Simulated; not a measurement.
## MnNiO2 under changes of volume

One of the cells (10.471 Å³/atom); the others are scaled copies at fixed shape and fractional positions:

```
Ni Mn O
1.0
     3.09444    0.00000    0.00000
     0.00000    3.09444    0.00000
     0.00000    0.00000    4.37409
Ni Mn O
1 1 2
Direct
  0.00000 0.00000 0.00000
  0.50000 0.50000 0.50000
  0.00000 0.00000 0.50000
  0.50000 0.50000 0.00000
```

The cell comes from a database or a generator and needn't be the stable form of this composition.

- Program: an electronic-structure code
- Functional: r2SCAN
- Potentials or basis: built-in PAW
- Cutoff: 500 eV (not typed: the program's choice for these potentials)
- k mesh: 9 × 9 × 6
- Occupations: fermi-dirac, width 0.05 eV
- Spin: collinear spin, ferromagnetic start
- Starting moments: [1.0, 4.0, 0.0, 0.0] μB

```csv
volume (Å³/atom),energy over the lowest point (meV/atom),pressure (GPa),moment (μB per cell)
9.843,0.08,2.0,6.70
10.052,0.00,-1.9,6.72
10.262,4.64,-5.3,6.74
10.471,13.56,-8.4,6.76
10.680,?,?,?
10.890,42.43,-13.6,6.79
11.099,61.62,-15.8,6.81
```

Problem. What does the run at 10.680 Å³/atom give?

Solution. Energy over the lowest point 26.30 meV/atom; pressure -11.1 GPa; moment 6.78 μB per cell.

Worked out: A Birch-Murnaghan fit of order 3 (a polynomial in V^(-2/3)) to the other rows has its minimum at 9.95 Å³/atom with B0 = V·E''(V) = 182 GPa and B' = 4.2 at fixed shape and positions, which overstates the stiffness. It gives 26.24 meV/atom at 10.680 Å³/atom, against the run's 26.30, and -dE/dV = -11.1 GPa, against -11.1. A straight line through the other rows of the moment, of slope 0.086 μB per Å³/atom, gives 6.77 μB, against the run's 6.78.

Energies are extrapolated to zero smearing.

Caveats: the magnetic or orbital state may not be the lowest; only a ferromagnetic start was run, and an antiferromagnetic order may lie lower in energy; the PAW data sets come from PBE, with cores solved anew for the run's functional, which leaves a small shift of forces and pressure.

Run times: 7 timed runs behind this (r2SCAN single point; inputs of 4 atoms) took 27 to 32 s of wall time each (median 28 s), on 2 threads of Arm Neoverse V2. Launch command: `dft run input.yaml --threads 2 --pin off --max-ram 5632MiB --backend cpu --events-out ev --progress --plain --runs-dir out`. The hosts were shared with other jobs. The program was a development build.
